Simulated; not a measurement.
# Nb2O5: one candidate structure, part 3 of 3

Aim: relax Nb2O5 from this start, structure listed in a database for this formula (C2/m, No. 12), and see where it ends.

DFT r2SCAN, scalar-relativistic, plane waves, PAW. Earlier steps stand in the parts before.

## Step 4: Relaxing cell and atoms

Input file input.yaml:

```yaml
crystal:
  lattice:
    - [6.4390085111, -1.9119474327, 0.0]
    - [6.4390085111, 1.9119474327, 0.0]
    - [-0.0516138293, 0.0, 3.9902581065]
  atoms:
    - { symbol: Nb, position: [0.8535518982, 0.8535518982, 0.931903768] }
    - { symbol: Nb, position: [0.1464481018, 0.1464481018, 0.068096232] }
    - { symbol: O, position: [0.8507803801, 0.8507803801, 0.4876425154] }
    - { symbol: O, position: [0.1492196199, 0.1492196199, 0.5123574846] }
    - { symbol: O, position: [0.0, 0.0, 0.0] }
    - { symbol: O, position: [0.6846665551, 0.6846665551, 0.0039301256] }
    - { symbol: O, position: [0.3153334449, 0.3153334449, 0.9960698744] }
basis:
  ecutwfc: 500
kpoints:
  mp_grid: { grid: [6, 6, 6] }
hamiltonian:
  xc: r2scan
scf:
  occupations: { method: gaussian, width: 0.02 }
output:
  forces: true
  stress: true
  eigenvalues: true
relax:
  adjacent_minimum: "off"
  f_tol: 0.01
  max_steps: 80
  cell: { stress_tol: 0.05 }
```

The run is started by

```console
dft run input.yaml --threads 1 --pin off --max-ram 3072MiB --backend cpu --events-out ev --progress --plain --runs-dir out
```

Output:

```text
Warning: RAYON_NUM_THREADS=1 ignored (pool sized by the plan → 1); use --threads N
[... 10 set-up lines as earlier in the session ...]
Crystal: 7 atoms, lattice volume = 98.249 Å³
Basis set: ecut = 500 eV, 2471 PW (Γ), exchange–correlation on 200×200×120 points (64 copies of the dense FFT grid, shifted against one another)
Bands: 35, of which v1, the nominal top of the filled ones, is band 28 counted from 1 (27 counted from 0)
[... 1 set-up line as earlier in the session ...]
Space group: C2/m (ITA 12), of the structure as read, at distance tolerance 4.6e-5 Å
k-points: 68 of 216
[... 10 set-up lines as earlier in the session ...]
SCF iter   1: F=—  HF=-11977.345880 eV  |F-HF|=—  |Δ(HF+E_count)|=         —  Δρ=1.63e-2  dr2=3.47e-1  dr2_τ=5.23e-1  ethr=1.77e-3  ⟨swp⟩=6.2  Hψ=9462  notcnv=0
preconditioner: auto → Resta (q_TF=auto, 2.484 Å⁻¹)  ε∞=5.1  [insulator: Δε(μ)=3.092 eV  Ē_g=11.719 eV  σ=0.020 eV  W_gap=1.00  n_scr=26 (ndim 8)  ℏωp=23.7 eV  f_vac=0.161  D(μ)=0.00/eV (n_scr^D=0)  ε∞_Penn≈5.1]
SCF iter   2: F=—  HF=-11977.340063 eV  |F-HF|=—  |Δ(HF+E_count)|=   5.82e-3  Δρ=8.04e-3  dr2=2.47e-2  dr2_τ=2.19e-2  ethr=6.19e-4  ⟨swp⟩=2.7  Hψ=4553  notcnv=0  defer=89
SCF iter   3: F=—  HF=-11977.337558 eV  |F-HF|=—  |Δ(HF+E_count)|=   2.50e-3  Δρ=3.17e-3  dr2=6.11e-3  dr2_τ=6.08e-4  ethr=4.42e-5  ⟨swp⟩=2.0  Hψ=3921  notcnv=0  defer=89
SCF iter   4: F=—  HF=-11977.337308 eV  |F-HF|=—  |Δ(HF+E_count)|=   2.51e-4  Δρ=1.41e-3  dr2=1.29e-3  dr2_τ=1.60e-4  ethr=1.09e-5  ⟨swp⟩=2.4  Hψ=3991  notcnv=0  defer=89
SCF iter   5: F=—  HF=-11977.337253 eV  |F-HF|=—  |Δ(HF+E_count)|=   5.42e-5  Δρ=3.30e-4  dr2=8.34e-5  dr2_τ=1.26e-5  ethr=2.30e-6  ⟨swp⟩=2.0  Hψ=3338  notcnv=0  defer=89
SCF iter   6: F=—  HF=-11977.337433 eV  |F-HF|=—  |Δ(HF+E_count)|=   1.80e-4  Δρ=8.78e-5  dr2=1.20e-5  dr2_τ=9.09e-7  ethr=1.49e-7  ⟨swp⟩=2.6  Hψ=4063  notcnv=0  defer=89
SCF iter   7: F=—  HF=-11977.337437 eV  |F-HF|=—  |Δ(HF+E_count)|=   3.47e-6  Δρ=5.80e-5  dr2=3.31e-6  dr2_τ=3.86e-7  ethr=2.15e-8  ⟨swp⟩=2.0  Hψ=3484  notcnv=0  defer=89
SCF iter   8: F=—  HF=-11977.337437 eV  |F-HF|=—  |Δ(HF+E_count)|=   1.22e-7  Δρ=1.58e-5  dr2=3.21e-7  dr2_τ=3.72e-8  ethr=5.91e-9  ⟨swp⟩=2.0  Hψ=3560  notcnv=0  defer=89
SCF iter   9: F=-11977.337437 eV  HF=-11977.337437 eV  |F-HF|=5.23e-8  |Δ(HF+E_count)|=   2.08e-7  Δρ=3.68e-6  dr2=2.51e-8  dr2_τ=1.43e-9  ethr=1.79e-10  ⟨swp⟩=9.1  Hψ=8900  notcnv=0
SCF 1 converged in 9 iterations: F = -11977.337437 eV  dr2 = 2.51e-8
relax step   1: F+E_penalty+E_count = -11977.33743712 eV  Δ(F+E_penalty+E_count) = +0.000e0 eV  max|allowed force component| = 2.256e-2 eV/Å  Δτ_max = 0.0000 Å  P = -0.036 GPa  Ω = 98.249 Å³  (9 SCF iters, dr2 threshold 1.00e-7 eV, accepted)
Crystal: 7 atoms, lattice volume = 98.240 Å³
Basis set: ecut = 500 eV, 2475 PW (Γ), exchange–correlation on 200×200×120 points (64 copies of the dense FFT grid, shifted against one another)
[... 2 set-up lines as earlier in the session ...]
iter 1 solved again at ethr=1.07e-7 eV; its pass at ethr=3.10e-3 eV (dr2=6.02e-5 eV) is discarded
SCF iter   1: F=—  HF=-11977.337310 eV  |F-HF|=—  |Δ(HF+E_count)|=         —  Δρ=3.65e-4  dr2=6.79e-5  dr2_τ=2.80e-3  ethr=1.07e-7  ⟨swp⟩=2.6  Hψ=12289  notcnv=0
preconditioner: auto → Resta (q_TF=auto, 2.484 Å⁻¹)  ε∞=5.3  [insulator: Δε(μ)=2.755 eV  Ē_g=11.452 eV  σ=0.020 eV  W_gap=1.00  n_scr=26 (ndim 8)  ℏωp=23.7 eV  f_vac=0.162  D(μ)=0.00/eV (n_scr^D=0)  ε∞_Penn≈5.3]
SCF iter   2: F=—  HF=-11977.337706 eV  |F-HF|=—  |Δ(HF+E_count)|=   3.95e-4  Δρ=2.11e-4  dr2=2.83e-5  dr2_τ=2.82e-6  ethr=1.07e-7  ⟨swp⟩=2.0  Hψ=4333  notcnv=0
SCF iter   3: F=—  HF=-11977.337705 eV  |F-HF|=—  |Δ(HF+E_count)|=   9.15e-7  Δρ=9.44e-5  dr2=7.18e-6  dr2_τ=1.07e-6  ethr=5.05e-8  ⟨swp⟩=2.0  Hψ=3241  notcnv=0
SCF iter   4: F=—  HF=-11977.337705 eV  |F-HF|=—  |Δ(HF+E_count)|=   1.04e-7  Δρ=3.17e-5  dr2=5.66e-7  dr2_τ=1.11e-7  ethr=1.28e-8  ⟨swp⟩=2.0  Hψ=3544  notcnv=0
SCF iter   5: F=-11977.337705 eV  HF=-11977.337705 eV  |F-HF|=5.20e-8  |Δ(HF+E_count)|=   2.10e-7  Δρ=1.51e-5  dr2=1.40e-7  dr2_τ=1.35e-8  ethr=4.36e-10  ⟨swp⟩=4.2  Hψ=7924  notcnv=0
SCF 2 converged in 5 iterations: F = -11977.337705 eV  dr2 = 1.40e-7
relax step   2: F+E_penalty+E_count = -11977.33770492 eV  Δ(F+E_penalty+E_count) = -2.678e-4 eV  max|allowed force component| = 3.252e-2 eV/Å  Δτ_max = 0.0053 Å  P = +0.003 GPa  Ω = 98.240 Å³  energy of the carried Pulay correction = +4.736e-6 eV  (5 SCF iters, dr2 threshold 2.44e-7 eV, accepted)
Crystal: 7 atoms, lattice volume = 98.233 Å³
Basis set: ecut = 500 eV, 2479 PW (Γ), exchange–correlation on 200×200×120 points (64 copies of the dense FFT grid, shifted against one another)
iter 1 solved again at ethr=5.43e-8 eV; its pass at ethr=3.10e-3 eV (dr2=3.04e-5 eV) is discarded
SCF iter   1: F=—  HF=-11977.337573 eV  |F-HF|=—  |Δ(HF+E_count)|=         —  Δρ=2.43e-4  dr2=2.92e-5  dr2_τ=8.13e-4  ethr=5.43e-8  ⟨swp⟩=2.2  Hψ=12163  notcnv=0
preconditioner: auto → Resta (q_TF=auto, 2.484 Å⁻¹)  ε∞=5.3  [insulator: Δε(μ)=2.750 eV  Ē_g=11.451 eV  σ=0.020 eV  W_gap=1.00  n_scr=26 (ndim 8)  ℏωp=23.7 eV  f_vac=0.162  D(μ)=0.00/eV (n_scr^D=0)  ε∞_Penn≈5.3]
SCF iter   2: F=—  HF=-11977.337787 eV  |F-HF|=—  |Δ(HF+E_count)|=   2.14e-4  Δρ=1.55e-4  dr2=1.06e-5  dr2_τ=2.35e-6  ethr=5.21e-8  ⟨swp⟩=2.0  Hψ=4284  notcnv=0
SCF iter   3: F=—  HF=-11977.337788 eV  |F-HF|=—  |Δ(HF+E_count)|=   1.41e-6  Δρ=7.49e-5  dr2=3.07e-6  dr2_τ=5.71e-7  ethr=1.90e-8  ⟨swp⟩=2.1  Hψ=3270  notcnv=0
SCF iter   4: F=—  HF=-11977.337789 eV  |F-HF|=—  |Δ(HF+E_count)|=   7.87e-7  Δρ=1.26e-5  dr2=8.43e-8  dr2_τ=2.40e-8  ethr=5.48e-9  ⟨swp⟩=2.0  Hψ=3974  notcnv=0
SCF iter   5: F=-11977.337789 eV  HF=-11977.337789 eV  |F-HF|=1.04e-8  |Δ(HF+E_count)|=   7.97e-8  Δρ=4.51e-6  dr2=2.13e-8  dr2_τ=1.43e-9  ethr=1.18e-10  ⟨swp⟩=4.0  Hψ=7605  notcnv=0
SCF 3 converged in 5 iterations: F = -11977.337789 eV  dr2 = 2.13e-8
relax step   3: F+E_penalty+E_count = -11977.33778892 eV  Δ(F+E_penalty+E_count) = -8.400e-5 eV  max|allowed force component| = 2.912e-2 eV/Å  Δτ_max = 0.0018 Å  P = +0.008 GPa  Ω = 98.233 Å³  energy of the carried Pulay correction = +8.860e-6 eV  (5 SCF iters, dr2 threshold 6.61e-8 eV, accepted)
Crystal: 7 atoms, lattice volume = 98.195 Å³
Basis set: ecut = 500 eV, 2477 PW (Γ), exchange–correlation on 200×200×120 points (64 copies of the dense FFT grid, shifted against one another)
iter 1 solved again at ethr=1.53e-7 eV; its pass at ethr=3.10e-3 eV (dr2=8.57e-5 eV) is discarded
SCF iter   1: F=—  HF=-11977.337429 eV  |F-HF|=—  |Δ(HF+E_count)|=         —  Δρ=3.01e-4  dr2=8.15e-5  dr2_τ=8.14e-4  ethr=1.53e-7  ⟨swp⟩=2.0  Hψ=12163  notcnv=0
preconditioner: auto → Resta (q_TF=auto, 2.485 Å⁻¹)  ε∞=5.3  [insulator: Δε(μ)=2.741 eV  Ē_g=11.449 eV  σ=0.020 eV  W_gap=1.00  n_scr=26 (ndim 8)  ℏωp=23.7 eV  f_vac=0.162  D(μ)=0.00/eV (n_scr^D=0)  ε∞_Penn≈5.3]
SCF iter   2: F=—  HF=-11977.337742 eV  |F-HF|=—  |Δ(HF+E_count)|=   3.13e-4  Δρ=1.88e-4  dr2=1.47e-5  dr2_τ=6.10e-6  ethr=1.45e-7  ⟨swp⟩=2.0  Hψ=4284  notcnv=0
SCF iter   3: F=—  HF=-11977.337874 eV  |F-HF|=—  |Δ(HF+E_count)|=   1.32e-4  Δρ=9.32e-5  dr2=3.46e-6  dr2_τ=7.49e-7  ethr=2.63e-8  ⟨swp⟩=2.0  Hψ=3544  notcnv=0
SCF iter   4: F=—  HF=-11977.337875 eV  |F-HF|=—  |Δ(HF+E_count)|=   1.39e-6  Δρ=1.88e-5  dr2=2.29e-7  dr2_τ=4.33e-8  ethr=6.17e-9  ⟨swp⟩=3.0  Hψ=4541  notcnv=0
SCF iter   5: F=-11977.337875 eV  HF=-11977.337875 eV  |F-HF|=3.33e-9  |Δ(HF+E_count)|=   8.44e-8  Δρ=5.53e-6  dr2=3.34e-8  dr2_τ=2.99e-9  ethr=9.47e-11  ⟨swp⟩=4.6  Hψ=8344  notcnv=0
SCF 4 converged in 5 iterations: F = -11977.337875 eV  dr2 = 3.34e-8
relax step   4: F+E_penalty+E_count = -11977.33787546 eV  Δ(F+E_penalty+E_count) = -8.653e-5 eV  max|allowed force component| = 1.049e-2 eV/Å  Δτ_max = 0.0020 Å  P = +0.002 GPa  Ω = 98.195 Å³  energy of the carried Pulay correction = +3.033e-5 eV  (5 SCF iters, dr2 threshold 5.30e-8 eV, accepted)
Crystal: 7 atoms, lattice volume = 98.180 Å³
Basis set: ecut = 500 eV, 2473 PW (Γ), exchange–correlation on 200×200×120 points (64 copies of the dense FFT grid, shifted against one another)
iter 1 solved again at ethr=3.39e-8 eV; its pass at ethr=3.10e-3 eV (dr2=1.90e-5 eV) is discarded
SCF iter   1: F=—  HF=-11977.337641 eV  |F-HF|=—  |Δ(HF+E_count)|=         —  Δρ=1.81e-4  dr2=1.87e-5  dr2_τ=3.75e-4  ethr=3.39e-8  ⟨swp⟩=2.0  Hψ=12171  notcnv=0
preconditioner: auto → Resta (q_TF=auto, 2.485 Å⁻¹)  ε∞=5.3  [insulator: Δε(μ)=2.735 eV  Ē_g=11.446 eV  σ=0.020 eV  W_gap=1.00  n_scr=26 (ndim 8)  ℏωp=23.7 eV  f_vac=0.162  D(μ)=0.00/eV (n_scr^D=0)  ε∞_Penn≈5.3]
SCF iter   2: F=—  HF=-11977.337759 eV  |F-HF|=—  |Δ(HF+E_count)|=   1.18e-4  Δρ=1.16e-4  dr2=5.75e-6  dr2_τ=1.40e-6  ethr=3.34e-8  ⟨swp⟩=2.0  Hψ=4284  notcnv=0
SCF iter   3: F=—  HF=-11977.337893 eV  |F-HF|=—  |Δ(HF+E_count)|=   1.34e-4  Δρ=5.52e-5  dr2=1.76e-6  dr2_τ=3.18e-7  ethr=1.03e-8  ⟨swp⟩=2.0  Hψ=3527  notcnv=0
SCF iter   4: F=—  HF=-11977.337893 eV  |F-HF|=—  |Δ(HF+E_count)|=   3.55e-7  Δρ=9.25e-6  dr2=6.91e-8  dr2_τ=1.28e-8  ethr=3.14e-9  ⟨swp⟩=2.8  Hψ=4165  notcnv=0
SCF iter   5: F=—  HF=-11977.337893 eV  |F-HF|=—  |Δ(HF+E_count)|=   2.31e-8  Δρ=4.40e-6  dr2=2.23e-8  dr2_τ=1.97e-9  ethr=1.23e-10  ⟨swp⟩=2.0  Hψ=3634  notcnv=0
SCF iter   6: F=-11977.337893 eV  HF=-11977.337893 eV  |F-HF|=2.37e-9  |Δ(HF+E_count)|=   5.56e-9  Δρ=2.68e-6  dr2=6.87e-9  dr2_τ=8.41e-10  ethr=1.23e-11  ⟨swp⟩=3.0  Hψ=9650  notcnv=0
SCF 5 converged in 6 iterations: F = -11977.337893 eV  dr2 = 6.87e-9
relax step   5: F+E_penalty+E_count = -11977.33789350 eV  Δ(F+E_penalty+E_count) = -1.804e-5 eV  max|allowed force component| = 1.260e-2 eV/Å  Δτ_max = 0.0013 Å  P = +0.010 GPa  Ω = 98.180 Å³  energy of the carried Pulay correction = +3.893e-5 eV  (6 SCF iters, dr2 threshold 6.87e-9 eV, accepted)
Crystal: 7 atoms, lattice volume = 98.185 Å³
iter 1 solved again at ethr=4.15e-9 eV; its pass at ethr=3.10e-3 eV (dr2=2.33e-6 eV) is discarded
SCF iter   1: F=—  HF=-11977.337882 eV  |F-HF|=—  |Δ(HF+E_count)|=         —  Δρ=6.85e-5  dr2=2.27e-6  dr2_τ=6.39e-5  ethr=4.15e-9  ⟨swp⟩=2.0  Hψ=11881  notcnv=0
preconditioner: auto → Resta (q_TF=auto, 2.485 Å⁻¹)  ε∞=5.3  [insulator: Δε(μ)=2.734 eV  Ē_g=11.445 eV  σ=0.020 eV  W_gap=1.00  n_scr=26 (ndim 8)  ℏωp=23.7 eV  f_vac=0.162  D(μ)=0.00/eV (n_scr^D=0)  ε∞_Penn≈5.3]
SCF iter   2: F=—  HF=-11977.337895 eV  |F-HF|=—  |Δ(HF+E_count)|=   1.29e-5  Δρ=3.83e-5  dr2=7.88e-7  dr2_τ=1.08e-7  ethr=4.06e-9  ⟨swp⟩=2.0  Hψ=4284  notcnv=0
SCF iter   3: F=—  HF=-11977.337895 eV  |F-HF|=—  |Δ(HF+E_count)|=   1.00e-7  Δρ=1.67e-5  dr2=2.32e-7  dr2_τ=4.53e-8  ethr=1.41e-9  ⟨swp⟩=2.0  Hψ=3547  notcnv=0
SCF iter   4: F=—  HF=-11977.337895 eV  |F-HF|=—  |Δ(HF+E_count)|=  3.78e-10  Δρ=5.74e-6  dr2=2.05e-8  dr2_τ=3.61e-9  ethr=4.14e-10  ⟨swp⟩=2.0  Hψ=3549  notcnv=0
SCF iter   5: F=-11977.337895 eV  HF=-11977.337895 eV  |F-HF|=2.81e-9  |Δ(HF+E_count)|=   7.03e-9  Δρ=2.30e-6  dr2=3.97e-9  dr2_τ=2.88e-10  ethr=1.77e-11  ⟨swp⟩=4.1  Hψ=7693  notcnv=0
SCF 6 converged in 5 iterations: F = -11977.337895 eV  dr2 = 3.97e-9
relax step   6: F+E_penalty+E_count = -11977.33789527 eV  Δ(F+E_penalty+E_count) = -1.771e-6 eV  max|allowed force component| = 2.595e-3 eV/Å  Δτ_max = 0.0007 Å  P = -0.003 GPa  Ω = 98.185 Å³  energy of the carried Pulay correction = +3.608e-5 eV  (5 SCF iters, dr2 threshold 9.93e-9 eV, accepted)
[... 1 set-up line as earlier in the session ...]
iter 1 solved again at ethr=4.89e-8 eV; its pass at ethr=3.10e-3 eV (dr2=2.74e-5 eV) is discarded
SCF iter   1: F=—  HF=-11977.337711 eV  |F-HF|=—  |Δ(HF+E_count)|=         —  Δρ=3.26e-5  dr2=2.66e-8  dr2_τ=4.20e-8  ethr=4.89e-8  ⟨swp⟩=3.6  Hψ=16666  notcnv=0
preconditioner: auto → Resta (q_TF=auto, 2.485 Å⁻¹)  ε∞=5.3  [insulator: Δε(μ)=2.735 eV  Ē_g=11.445 eV  σ=0.020 eV  W_gap=1.00  n_scr=26 (ndim 8)  ℏωp=23.7 eV  f_vac=0.162  D(μ)=0.00/eV (n_scr^D=0)  ε∞_Penn≈5.3]
SCF iter   2: F=—  HF=-11977.337851 eV  |F-HF|=—  |Δ(HF+E_count)|=   1.40e-4  Δρ=1.65e-5  dr2=7.71e-9  dr2_τ=1.45e-7  ethr=4.75e-11  ⟨swp⟩=3.4  Hψ=5208  notcnv=0
SCF iter   3: F=—  HF=-11977.337850 eV  |F-HF|=—  |Δ(HF+E_count)|=   4.66e-7  Δρ=6.70e-7  dr2=5.00e-10  dr2_τ=1.87e-10  ethr=1.38e-11  ⟨swp⟩=2.0  Hψ=3661  notcnv=0
SCF iter   4: F=—  HF=-11977.337850 eV  |F-HF|=—  |Δ(HF+E_count)|=  2.67e-10  Δρ=4.11e-7  dr2=1.99e-10  dr2_τ=3.29e-11  ethr=1.00e-12  ⟨swp⟩=5.4  Hψ=9032  notcnv=0
SCF iter   5: F=-11977.337850 eV  HF=-11977.337850 eV  |F-HF|=1.64e-11  |Δ(HF+E_count)|=  7.28e-12  Δρ=2.28e-7  dr2=5.97e-11  dr2_τ=6.51e-12  ethr=1.00e-12  ⟨swp⟩=3.0  Hψ=8602  notcnv=0
SCF 7 converged in 5 iterations: F = -11977.337850 eV  dr2 = 5.97e-11
relax step   7: F+E_penalty+E_count = -11977.33785039 eV  Δ(F+E_penalty+E_count) = +4.488e-5 eV  max|allowed force component| = 2.568e-3 eV/Å  Δτ_max = 0.0000 Å  P = -0.003 GPa  Ω = 98.185 Å³  stress off target by 1.16e-2 GPa  SCF on the basis re-selected at this cell (its energy is not comparable with the rows above)  (5 SCF iters)
basis re-selected at this cell: Δ(F+E_penalty+E_count) = +4.488e-5 eV, ΔP = +0.000 GPa vs the last step (what re-selecting the basis moved, of the pressure what is left beyond the Pulay correction that the steps carried, after the strain that the cell walked since its last selection, with what the two solves' SCF thresholds leave and, on support functions, any second-order correction that the steps lacked; it is no measure of the basis error at this ecutwfc). This SCF's stress stands 1.16e-2 GPa from its target on what of the cell is left free (relax.cell.stress_tol is 5.00e-2 GPa) and its largest allowed force component is 2.57e-3 eV/Å (relax.f_tol is 1.00e-2 eV/Å): within both
SCF converged after 5 iterations
Free energy (F): -11977.337850 eV
Harris-Foulkes:  -11977.337850 eV  (|F-HF|=1.64e-11)
Internal energy: -11977.337850 eV  (E = F + TS)
E sigma→0 (E₀):  -11977.337850 eV
Fermi energy:    7.315501 eV
--- Per-component energies (eV) ---
  E_band       = -533.050400
  E_kinetic    = 1665.217286
  E_local      = -4725.285607  (includes V_loc(G=0)·N_el)
  E_nonlocal   = 464.791422
  E_hartree    = 1697.696553
  E_xc         = -705.717389
  E_vxc        = -1000.932999  (∫ρ·V_xc dr)
  E_paw        = -6976.743549  (= ΣΔE_a)
  E_vpaw       = -396.185020  (= ΣTr[D̂ρ^β])
  E_aug_tail   = 0.005278  (compensation charges beyond the density's cutoff)
  E_vtau       = 63.946017  (kinetic-family band-sum trace: ∫τ·v_τ [+ j·A + Jᵃ·Aᵃ] dr)
  E_ewald      = -3396.757279
  E_core_change = -0.544566  (= ΣΔE_core)
  E_smearing   = -0.000000  (= −TS)
  E_closure    = -0.000000  (closes the sum)
  Σ components = -11977.337850   (vs F -11977.337850, Δ=0.00e0)
--- Forces (eV/Å), atoms counted from 1 ---
  atom   1  Nb     0.00256795    -0.00000000    -0.00123056
  atom   2  Nb    -0.00256795     0.00000000     0.00123056
  atom   3  O      0.00046837     0.00000000     0.00017623
  atom   4  O     -0.00046837     0.00000000    -0.00017623
  atom   5  O      0.00000000     0.00000000     0.00000000
  atom   6  O      0.00010939     0.00000000    -0.00058008
  atom   7  O     -0.00010939     0.00000000     0.00058008
  max |Σ_I F_I| component: 1.08e-19 eV/Å
--- Stress (GPa, compression-positive) ---
       -0.011193       0.000000      -0.001705
        0.000000       0.006572       0.000000
       -0.001702       0.000000      -0.004224
  P = ⅓ Tr σ = -0.0029 GPa (-0.029 kbar)
--- Band table (eV; the first three rows and the last of 68) ---
  k-point 0: bands = ["-50.4768", "-50.4522", "-26.1341", "-25.9600", "-25.9478", "-25.8471", "-25.7743", "-25.7727", "-12.8373", "-12.2749", "-11.5360", "-11.4744", "-11.4351", "1.2968", "1.4161", "1.4773", "3.0819", "3.1157", "3.6189", "3.8645", "3.9761", "4.2314", "4.4760", "4.4767", "4.7355", "4.8632", "4.9965", "5.1896", "8.9226", "9.2678", "9.5552", "10.8125", "11.0497", "11.7267", "11.9183"]
  k-point 1: bands = ["-50.4762", "-50.4516", "-26.1326", "-25.9976", "-25.9836", "-25.8458", "-25.7732", "-25.7723", "-12.8125", "-12.2675", "-11.5028", "-11.2681", "-11.1757", "1.2729", "1.3989", "1.4285", "2.4534", "3.0097", "3.1076", "3.5740", "3.8050", "3.9547", "4.3022", "4.4848", "4.5905", "4.6692", "4.6823", "5.1265", "9.3130", "9.7537", "10.0400", "11.0396", "11.1813", "11.7436", "12.3249"]
  k-point 2: bands = ["-50.4749", "-50.4505", "-26.1301", "-26.0715", "-26.0539", "-25.8432", "-25.7711", "-25.7709", "-12.7757", "-12.2560", "-11.4937", "-10.7352", "-10.6074", "0.9754", "1.3248", "1.3603", "1.6371", "1.7988", "2.2574", "3.0247", "3.3923", "3.8223", "3.9359", "4.0979", "4.2440", "4.6589", "4.7885", "5.5642", "9.8749", "10.6663", "10.9530", "11.6013", "11.6721", "11.8281", "13.1343"]
  k-point 67: bands = ["-50.4718", "-50.4524", "-26.1148", "-26.1009", "-25.9806", "-25.9061", "-25.8465", "-25.7651", "-12.6178", "-12.2885", "-11.5847", "-10.4186", "-10.3054", "0.3822", "0.7521", "0.8921", "1.1907", "2.0218", "2.3496", "2.9328", "3.3971", "3.4912", "3.6090", "4.3474", "4.4473", "4.4484", "4.8932", "5.8183", "9.8194", "11.0855", "11.2430", "11.6622", "11.8009", "12.1953", "12.2435"]
--- Relaxed structure (6 steps of the walk, 6 accepted, 1 SCFs on fresh bases) ---
  F+E_penalty+E_count = -11977.33785039 eV   max|allowed force component| = 2.568e-3 eV/Å   (the final SCF, on the basis selected at the relaxed cell)
  cell:  # Å, volume = 98.1850 Å³
    - [6.447657433844871, -1.9119456270695772, 0.0021463065294905965]
    - [6.447657433844871, 1.9119456270695772, 0.0021463065294905965]
    - [-0.050353089701324696, 8.313352903691761e-22, 3.982315574091566]
  atoms:
    - { symbol: Nb, position: [0.8536421938721821, 0.8536421938721821, 0.9335485744183041] }
    - { symbol: Nb, position: [0.14635780612781818, 0.14635780612781818, 0.066451425581696] }
    - { symbol: O, position: [0.8512037125039663, 0.8512037125039663, 0.48798466392639583] }
    - { symbol: O, position: [0.14879628749603388, 0.14879628749603388, 0.5120153360736043] }
    - { symbol: O, position: [1.3038374921704892e-21, 1.3038374921704854e-21, 2.52304270374173e-20] }
    - { symbol: O, position: [0.6847893796023343, 0.6847893796023343, 0.003991081886175861] }
    - { symbol: O, position: [0.31521062039766556, 0.31521062039766556, 0.9960089181138243] }
```

Wall time 3.8 min (1 thread of AMD EPYC 7R43 (Zen 3), shared host); peak memory 0.9 GiB.

Step by step:

| step | E - E(step 1) (eV/cell) | largest force component (eV/Å) | pressure (GPa) | volume (Å³) |
| --- | --- | --- | --- | --- |
| 1 | 0.0000 | 0.0226 | -0.04 | 98.25 |
| 2 | -0.0003 | 0.0325 | 0.00 | 98.24 |
| 3 | -0.0004 | 0.0291 | 0.01 | 98.23 |
| 4 | -0.0004 | 0.0105 | 0.00 | 98.20 |
| 5 | -0.0005 | 0.0126 | 0.01 | 98.18 |
| 6 | -0.0005 | 0.0026 | 0.00 | 98.18 |
| 7 | -0.0004 | 0.0026 | 0.00 | 98.18 |

Step 1 is the start. Step 7 repeats the geometry before it on a plane-wave basis chosen anew for that cell, so its energy need not be comparable with the rows above.

Lengths and angles in the start's conventional setting:

|  | before | after | change |
| --- | --- | --- | --- |
| a (Å) | 12.878 | 12.895 | +0.1 % |
| b (Å) | 3.824 | 3.824 | 0.0 % |
| c (Å) | 3.991 | 3.983 | -0.2 % |
| β (°) | 90.74 | 90.71 | 0.0 % |
| volume (Å³/atom) | 14.04 | 14.03 | -0.1 % |
| shortest distance (Å) | 1.773 | 1.774 | +0.1 % |
| space group (0.01 Å) | C2/m | C2/m | same |

Forces and stress were held to the start's 4 operations: a distortion of lower symmetry was not tested.

## Step 5: Results

The summary covers parts 1 to 3. Changes of volume or cell count from the first structure of part 1.

Formation energies count from the elements, computed with the same settings in runs not shown here.

| quantity | value |
| --- | --- |
| cell (conventional) | a = 12.895 Å, b = 3.824 Å, c = 3.983 Å, α = 90.00°, β = 90.71°, γ = 90.00° |
| space group | C2/m (No. 12) |
| volume | 14.03 Å³/atom |
| gap on the mesh | 2.73 eV |
| formation energy from the elements | -2.880 eV/atom |

What this shows: The space group stayed C2/m, and from the first guess the volume went from 14.41 to 14.03 Å³/atom. With -2.88 eV/atom it lies under the elements, which doesn't yet make it stable against other compounds of them.

The gaps are Kohn-Sham values of a semilocal functional, not quasiparticle or optical gaps. Such gaps usually fall short of the measured ones.
